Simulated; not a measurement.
# NbCd3: single points about a listed cell, part 2 of 2

Aim: see how energy, forces, stress and gap of NbCd3 answer to further strains and shifts, distortions that keep the symmetry. Nothing is relaxed unless a step says so.

DFT PBEsol, scalar-relativistic, plane waves, PAW. The steps go on from the part before.

### 4 A change within the space group

What differs from the listed cell: strain xx, yy, zz, yz, xz, xy = +3.0, +3.0, +3.0, +0.0, +0.0, +0.0 %.

Contents of input.yaml:

```yaml
crystal:
  lattice:
    - [4.34132355, 0.0, 0.0]
    - [0.0, 4.34132355, 0.0]
    - [0.0, 0.0, 4.34132355]
  atoms:
    - { symbol: Nb, position: [0.0, 0.0, 0.0] }
    - { symbol: Cd, position: [0.0, 0.5, 0.5] }
    - { symbol: Cd, position: [0.5, 0.0, 0.5] }
    - { symbol: Cd, position: [0.5, 0.5, 0.0] }
basis:
  ecutwfc: 420
kpoints:
  mp_grid: { grid: [10, 10, 10] }
hamiltonian:
  xc: pbesol
scf:
  occupations: { method: gaussian, width: 0.1 }
output:
  forces: true
  stress: true
  eigenvalues: true
  populations: true
```

Started as:

```console
dft run input.yaml --threads 1 --pin off --max-ram 1331MiB --backend cpu --events-out ev --progress --plain --runs-dir out
```

The program printed:

```text
Warning: RAYON_NUM_THREADS=1 ignored (pool sized by the plan → 1); use --threads N
Engine: dft, x86_64-unknown-linux-gnu
Pseudopotentials: kind: paw
Pseudopotential: Nb, paw, valence charge 13, recommended cutoff 420 eV (normal), Nb.paw
Pseudopotential: Cd, paw, valence charge 20, recommended cutoff 420 eV (normal), Cd.paw
Functional definition: PBEsol
  exchange = pbesol_x
  correlation = pbesol_c
Crystal: 4 atoms, lattice volume = 81.821 Å³
Basis set: ecut = 420 eV, 1575 PW (Γ), exchange–correlation on 60×60×60 points (8 copies of the dense FFT grid, shifted against one another)
Bands: 44, of which v1, the nominal top of the filled ones, is band 37 counted from 1 (36 counted from 0)
Symmetry: 48 space group operations
Space group: Pm-3m (ITA 221), of the structure as read, at distance tolerance 4.3e-5 Å
k-points: 56 of 1000
Non-local potential: Nb, projectors of the file, l = 0: 3, l = 1: 2, l = 2: 2, l = 3: 1
Non-local potential: Cd, projectors of the file, l = 0: 3, l = 1: 2, l = 2: 2, l = 3: 1
PAW form: soft (Blöchl's): semilocal exchange-correlation on the pseudo side does not see the compensation charge
PAW frozen core: Nb, regenerated for the run's functional, and the local potential with it (the file was generated under x = pbe(κ = 0.804, μ = 0.2195149727645171), c = pbe(β = 0.06672455060314922))
PAW frozen core: Cd, regenerated for the run's functional, and the local potential with it (the file was generated under x = pbe(κ = 0.804, μ = 0.2195149727645171), c = pbe(β = 0.06672455060314922))
PAW one-centre angular grid: Nb, 590 points (default); XC on 64 Gauss nodes
PAW one-centre angular grid: Cd, 590 points (default); XC on 64 Gauss nodes
Initial density: superposition of atomic densities (neutral atoms: chi_scale 0, normalization atom), corrected by the library's trained network
Initial wavefunctions: pseudopotential atomic-orbital guess
Functional: x = pbesol(κ = 0.804, μ = 0.12345679012345678), c = pbesol(β = 0.046)
SCF iter   1: F=—  HF=-29047.129278 eV  |F-HF|=—  |Δ(HF+E_count)|=         —  Δρ=8.17e-3  dr2=9.11e-2  ethr=1.77e-3  ⟨swp⟩=6.2  Hψ=8341  notcnv=0
preconditioner: auto → Kerker (q_TF=auto, 2.677 Å⁻¹)  [metal: Δε(μ)=0.065 eV  Ē_g=10.288 eV  σ=0.100 eV  W_gap=0.34  n_scr=26 (ndim 8)  ℏωp=26.3 eV  f_vac=0.000  D(μ)=1.59/eV (n_scr^D=6)]
SCF iter   2: F=—  HF=-29047.113216 eV  |F-HF|=—  |Δ(HF+E_count)|=   1.61e-2  Δρ=2.69e-3  dr2=9.05e-3  ethr=1.25e-4  ⟨swp⟩=1.2  Hψ=2926  notcnv=0
SCF iter   3: F=—  HF=-29047.111496 eV  |F-HF|=—  |Δ(HF+E_count)|=   1.72e-3  Δρ=7.56e-4  dr2=6.03e-4  ethr=1.24e-5  ⟨swp⟩=2.3  Hψ=3497  notcnv=0
SCF iter   4: F=—  HF=-29047.111353 eV  |F-HF|=—  |Δ(HF+E_count)|=   1.44e-4  Δρ=2.28e-4  dr2=9.89e-5  ethr=8.26e-7  ⟨swp⟩=2.0  Hψ=3655  notcnv=0
SCF iter   5: F=—  HF=-29047.111360 eV  |F-HF|=—  |Δ(HF+E_count)|=   7.56e-6  Δρ=1.12e-4  dr2=2.01e-5  ethr=1.35e-7  ⟨swp⟩=2.0  Hψ=3406  notcnv=0
SCF iter   6: F=—  HF=-29047.111355 eV  |F-HF|=—  |Δ(HF+E_count)|=   5.07e-6  Δρ=3.74e-5  dr2=1.87e-6  ethr=2.75e-8  ⟨swp⟩=2.4  Hψ=3452  notcnv=0
SCF iter   7: F=-29047.111355 eV  HF=-29047.111355 eV  |F-HF|=1.29e-8  |Δ(HF+E_count)|=   2.85e-7  Δρ=8.65e-6  dr2=4.25e-8  ethr=1.37e-10  ⟨swp⟩=7.2  Hψ=10081  notcnv=0
SCF 1 converged in 7 iterations: F = -29047.111355 eV  dr2 = 4.25e-8
SCF converged after 7 iterations
Free energy (F): -29047.111355 eV
Harris-Foulkes:  -29047.111355 eV  (|F-HF|=1.29e-8)
Internal energy: -29047.103834 eV  (E = F + TS)
E sigma→0 (E₀):  -29047.107595 eV
Entropy (-TS):   -0.007520 eV (-1.880 meV/atom)
Fermi energy:    15.020593 eV
--- Per-component energies (eV) ---
  E_band       = -1227.776708
  E_kinetic    = 1902.917542
  E_local      = -9548.874649  (includes V_loc(G=0)·N_el)
  E_nonlocal   = 226.749058
  E_hartree    = 4392.032133
  E_xc         = -700.354273
  E_vxc        = -875.071065  (∫ρ·V_xc dr)
  E_paw        = -15053.313454  (= ΣΔE_a)
  E_vpaw       = -1717.579189  (= ΣTr[D̂ρ^β])
  E_aug_tail   = 0.000049  (compensation charges beyond the density's cutoff)
  E_ewald      = -10267.474829
  E_core_change = 1.214588  (= ΣΔE_core)
  E_smearing   = -0.007520  (= −TS)
  E_closure    = -0.000000  (closes the sum)
  Σ components = -29047.111355   (vs F -29047.111355, Δ=0.00e0)
--- Forces (eV/Å), atoms counted from 1 ---
  atom   1  Nb    -0.00000000    -0.00000000    -0.00000000
  atom   2  Cd     0.00000000     0.00000000     0.00000000
  atom   3  Cd     0.00000000    -0.00000000     0.00000000
  atom   4  Cd     0.00000000    -0.00000000    -0.00000000
  max |Σ_I F_I| component: 2.39e-28 eV/Å
--- Stress (GPa, compression-positive) ---
       -7.046995      -0.000000       0.000000
       -0.000000      -7.046995       0.000000
        0.000000       0.000000      -7.046995
  P = ⅓ Tr σ = -7.0470 GPa (-70.470 kbar)
--- Band table (eV; the first three rows and the last of 56) ---
  k-point 0: bands = ["-87.2166", "-87.2128", "-87.2128", "-48.3277", "-48.3277", "-48.3277", "-48.2700", "-48.2700", "-48.2700", "-48.2692", "-48.2692", "-48.2692", "-39.9138", "-15.9754", "-15.9754", "-15.9754", "5.7686", "5.9511", "5.9511", "5.9511", "6.2136", "6.2136", "6.8276", "6.8276", "6.8276", "6.8934", "7.1486", "7.1486", "7.4838", "7.5603", "7.5603", "7.5603", "14.0862", "14.0862", "15.2838", "15.2838", "15.2838", "16.1530", "16.1530", "16.1530", "20.0374", "20.2111", "20.2111", "22.2467"]
  k-point 1: bands = ["-87.2165", "-87.2129", "-87.2128", "-48.3275", "-48.3275", "-48.3273", "-48.2701", "-48.2701", "-48.2700", "-48.2696", "-48.2693", "-48.2693", "-39.9137", "-15.9768", "-15.9754", "-15.9754", "5.7992", "5.9627", "5.9800", "5.9800", "6.2295", "6.2447", "6.8156", "6.8330", "6.8330", "6.9808", "7.1310", "7.1499", "7.4635", "7.5106", "7.5106", "7.5604", "13.5944", "14.1027", "15.1002", "15.1002", "15.3899", "16.1464", "16.4077", "16.4077", "19.8462", "20.1136", "20.7055", "22.2978"]
  k-point 2: bands = ["-87.2163", "-87.2131", "-87.2128", "-48.3269", "-48.3269", "-48.3262", "-48.2708", "-48.2705", "-48.2705", "-48.2701", "-48.2694", "-48.2694", "-39.9136", "-15.9805", "-15.9756", "-15.9756", "5.8850", "5.9948", "6.0652", "6.0652", "6.2714", "6.3327", "6.7824", "6.8456", "6.8456", "7.0228", "7.1523", "7.3022", "7.3737", "7.3737", "7.4052", "7.5605", "12.5602", "14.1494", "14.7841", "14.7841", "15.5625", "16.1291", "16.9520", "16.9520", "19.1385", "20.1355", "22.0910", "22.1534"]
  k-point 55: bands = ["-87.2140", "-87.2140", "-87.2140", "-48.3493", "-48.3100", "-48.3100", "-48.2852", "-48.2852", "-48.2852", "-48.2589", "-48.2589", "-48.2589", "-39.9128", "-15.9853", "-15.9853", "-15.9853", "6.0434", "6.0840", "6.0840", "6.0840", "6.5202", "6.5202", "6.5202", "6.8533", "6.8533", "6.8533", "6.9911", "6.9911", "7.4741", "7.4741", "7.4741", "12.6431", "12.6431", "12.6431", "12.9606", "13.9467", "13.9467", "13.9467", "16.4068", "16.4068", "18.2104", "18.8258", "18.8258", "18.8258"]
--- Löwdin populations: 4 sites ---
  site symbol       q [e]
     0     Nb     14.0979
     1     Cd     19.1901
     2     Cd     19.1901
     3     Cd     19.1901
  spilling = 0.018243 (of n_electrons = 73.000000)
```

It took 5.2 s on 1 thread of an x86-64 CPU, shared host; peak memory 0.46 GiB.

Per atom:

```
atom  Löwdin electrons
 Nb1             14.10
 Cd2             19.19
 Cd3             19.19
 Cd4             19.19
```

The Löwdin counts miss 1.33 of the 73 electrons, which the atomic orbitals do not span, so they are no charges.

### 5 A distortion that keeps the symmetry

Against the listed cell: strain xx, yy, zz, yz, xz, xy = -1.1, -1.1, -1.1, +0.0, +0.0, +0.0 %.

input.yaml, as its differences from that of step 4:

```diff
@@ -2,5 +2,5 @@
   lattice:
-    - [4.34132355, 0.0, 0.0]
-    - [0.0, 4.34132355, 0.0]
-    - [0.0, 0.0, 4.34132355]
+    - [4.1684664, 0.0, 0.0]
+    - [0.0, 4.1684664, 0.0]
+    - [0.0, 0.0, 4.1684664]
   atoms:
@@ -22,2 +22 @@
   eigenvalues: true
-  populations: true
```

Started as:

```console
dft run input.yaml --threads 1 --pin off --max-ram 1331MiB --backend cpu --events-out ev --progress --plain --runs-dir out
```

The program printed:

```text
Warning: RAYON_NUM_THREADS=1 ignored (pool sized by the plan → 1); use --threads N
[... 7 set-up lines as earlier in the session ...]
Crystal: 4 atoms, lattice volume = 72.432 Å³
Basis set: ecut = 420 eV, 1365 PW (Γ), exchange–correlation on 60×60×60 points (8 copies of the dense FFT grid, shifted against one another)
Bands: 44, of which v1, the nominal top of the filled ones, is band 37 counted from 1 (36 counted from 0)
[... 1 set-up line as earlier in the session ...]
Space group: Pm-3m (ITA 221), of the structure as read, at distance tolerance 4.2e-5 Å
k-points: 56 of 1000
[... 10 set-up lines as earlier in the session ...]
SCF iter   1: F=—  HF=-29047.219686 eV  |F-HF|=—  |Δ(HF+E_count)|=         —  Δρ=8.88e-3  dr2=8.63e-2  ethr=1.77e-3  ⟨swp⟩=6.2  Hψ=8287  notcnv=0
preconditioner: auto → Resta (q_TF=auto, 2.732 Å⁻¹)  ε∞=7.4  [insulator: Δε(μ)=0.103 eV  Ē_g=11.044 eV  σ=0.100 eV  W_gap=0.53  n_scr=26 (ndim 8)  ℏωp=27.9 eV  f_vac=0.000  D(μ)=1.40/eV (n_scr^D=6)  ε∞_Penn≈7.4]
SCF iter   2: F=—  HF=-29047.201158 eV  |F-HF|=—  |Δ(HF+E_count)|=   1.85e-2  Δρ=2.42e-3  dr2=4.32e-3  ethr=1.18e-4  ⟨swp⟩=2.5  Hψ=3778  notcnv=0  defer=4
preconditioner: auto → Kerker (q_TF=auto, 2.732 Å⁻¹)  [metal: Δε(μ)=0.079 eV  Ē_g=11.024 eV  σ=0.100 eV  W_gap=0.41  n_scr=26 (ndim 8)  ℏωp=27.9 eV  f_vac=0.000  D(μ)=1.40/eV (n_scr^D=6)]
SCF iter   3: F=—  HF=-29047.200057 eV  |F-HF|=—  |Δ(HF+E_count)|=   1.10e-3  Δρ=8.73e-4  dr2=5.02e-4  ethr=5.91e-6  ⟨swp⟩=2.1  Hψ=3347  notcnv=0  defer=4
SCF iter   4: F=—  HF=-29047.199922 eV  |F-HF|=—  |Δ(HF+E_count)|=   1.35e-4  Δρ=2.04e-4  dr2=6.73e-5  ethr=6.88e-7  ⟨swp⟩=2.2  Hψ=3593  notcnv=0  defer=4
SCF iter   5: F=—  HF=-29047.199965 eV  |F-HF|=—  |Δ(HF+E_count)|=   4.31e-5  Δρ=9.22e-5  dr2=1.23e-5  ethr=9.22e-8  ⟨swp⟩=2.0  Hψ=3438  notcnv=0  defer=4
SCF iter   6: F=—  HF=-29047.199962 eV  |F-HF|=—  |Δ(HF+E_count)|=   3.27e-6  Δρ=2.86e-5  dr2=5.10e-7  ethr=1.69e-8  ⟨swp⟩=2.1  Hψ=3301  notcnv=0  defer=4
SCF iter   7: F=-29047.199961 eV  HF=-29047.199961 eV  |F-HF|=6.22e-10  |Δ(HF+E_count)|=   7.88e-8  Δρ=3.47e-6  dr2=4.92e-9  ethr=1.37e-10  ⟨swp⟩=8.2  Hψ=9539  notcnv=0
SCF 1 converged in 7 iterations: F = -29047.199961 eV  dr2 = 4.92e-9
SCF converged after 7 iterations
Free energy (F): -29047.199961 eV
Harris-Foulkes:  -29047.199961 eV  (|F-HF|=6.22e-10)
Internal energy: -29047.192991 eV  (E = F + TS)
E sigma→0 (E₀):  -29047.196476 eV
Entropy (-TS):   -0.006971 eV (-1.743 meV/atom)
Fermi energy:    17.467093 eV
--- Per-component energies (eV) ---
  E_band       = -1061.517864
  E_kinetic    = 1911.916531
  E_local      = -8868.585234  (includes V_loc(G=0)·N_el)
  E_nonlocal   = 225.618175
  E_hartree    = 4133.096732
  E_xc         = -705.344203
  E_vxc        = -881.751083  (∫ρ·V_xc dr)
  E_paw        = -15051.865166  (= ΣΔE_a)
  E_vpaw       = -1714.906314  (= ΣTr[D̂ρ^β])
  E_aug_tail   = 0.000053  (compensation charges beyond the density's cutoff)
  E_ewald      = -10693.244468
  E_core_change = 1.214588  (= ΣΔE_core)
  E_smearing   = -0.006971  (= −TS)
  E_closure    = 0.000000  (closes the sum)
  Σ components = -29047.199961   (vs F -29047.199961, Δ=0.00e0)
--- Forces (eV/Å), atoms counted from 1 ---
  atom   1  Nb    -0.00000000     0.00000000    -0.00000000
  atom   2  Cd     0.00000000     0.00000000     0.00000000
  atom   3  Cd     0.00000000    -0.00000000     0.00000000
  atom   4  Cd     0.00000000     0.00000000    -0.00000000
  max |Σ_I F_I| component: 2.70e-28 eV/Å
--- Stress (GPa, compression-positive) ---
        5.581666       0.000000       0.000000
       -0.000000       5.581666       0.000000
        0.000000       0.000000       5.581666
  P = ⅓ Tr σ = 5.5817 GPa (55.817 kbar)
--- Band table (eV; the first three rows and the last of 56) ---
  k-point 0: bands = ["-84.9514", "-84.9440", "-84.9440", "-46.0701", "-46.0701", "-46.0701", "-46.0028", "-46.0028", "-46.0028", "-45.9976", "-45.9976", "-45.9976", "-37.2078", "-13.3140", "-13.3140", "-13.3140", "7.6540", "7.9228", "7.9228", "7.9228", "8.2010", "8.2010", "8.6124", "9.0467", "9.0467", "9.0467", "9.4892", "9.4892", "9.9030", "10.0130", "10.0130", "10.0130", "16.5936", "16.5936", "17.6674", "17.6674", "17.6674", "18.8827", "18.8827", "18.8827", "23.2832", "23.7746", "23.7746", "25.1729"]
  k-point 1: bands = ["-84.9512", "-84.9442", "-84.9440", "-46.0696", "-46.0696", "-46.0692", "-46.0030", "-46.0030", "-46.0028", "-45.9986", "-45.9979", "-45.9979", "-37.2076", "-13.3167", "-13.3142", "-13.3142", "7.6950", "7.9384", "7.9596", "7.9596", "8.2239", "8.2418", "8.7110", "9.0299", "9.0556", "9.0556", "9.4616", "9.4910", "9.8762", "9.9454", "9.9454", "10.0131", "16.0076", "16.5989", "17.4992", "17.4992", "17.8645", "18.8724", "19.1220", "19.1220", "23.2252", "23.4266", "24.1909", "25.2624"]
  k-point 2: bands = ["-84.9508", "-84.9447", "-84.9440", "-46.0683", "-46.0683", "-46.0666", "-46.0036", "-46.0036", "-46.0029", "-46.0014", "-45.9987", "-45.9987", "-37.2073", "-13.3238", "-13.3146", "-13.3146", "7.8090", "7.9819", "8.0682", "8.0682", "8.2840", "8.3573", "8.9796", "8.9833", "9.0769", "9.0769", "9.4123", "9.4944", "9.7611", "9.7611", "9.7988", "10.0132", "14.8608", "16.6138", "17.1690", "17.1690", "18.1108", "18.8456", "19.6868", "19.6868", "22.3524", "23.4523", "25.2152", "25.2152"]
  k-point 55: bands = ["-84.9465", "-84.9465", "-84.9465", "-46.1031", "-46.0358", "-46.0358", "-46.0290", "-46.0290", "-46.0290", "-45.9840", "-45.9840", "-45.9840", "-37.2057", "-13.3317", "-13.3317", "-13.3317", "8.0469", "8.0565", "8.0565", "8.0565", "8.6649", "8.6649", "8.6649", "9.0796", "9.0796", "9.0796", "9.2592", "9.2592", "9.8963", "9.8963", "9.8963", "14.9658", "15.1034", "15.1034", "15.1034", "16.2434", "16.2434", "16.2434", "19.1210", "19.1210", "21.5335", "22.0702", "22.0702", "22.0702"]
```

Run time: 3.8 s. Hardware: 1 thread of an x86-64 CPU, shared host; peak memory 0.46 GiB.

### 6 All points side by side

The summary covers parts 1 to 2.

```
step                                  case  energy (meV/atom)  pressure (GPa)  largest force (eV/Å)  gap on the mesh (eV)
   2       a change within the space group               +0.0             9.7                  0.00                  0.00
   3            a change within a subgroup            +231.1*            17.3                  2.42                  0.00
   4       a change within the space group               -1.4            -7.0                  0.00                  0.00
   5  a distortion that keeps the symmetry              -23.6             5.6                  0.00                  0.00
```

Energies are counted from step 2, with the smearing taken to zero; a star marks another k mesh, which can shift energies by itself, so starred rows don't rank against the others. A gap of 0.00 means none on the mesh at this level.

In words: Among the distorted cells of the listed formula and level the largest force, 2.42 eV/Å, acts on Nb1 in step 3. The pressure is 17.3 GPa in the smallest cell and -7.0 GPa in the largest; between them shape and moved atoms count too. The distorted cells of the listed formula and level show no gap on the mesh.
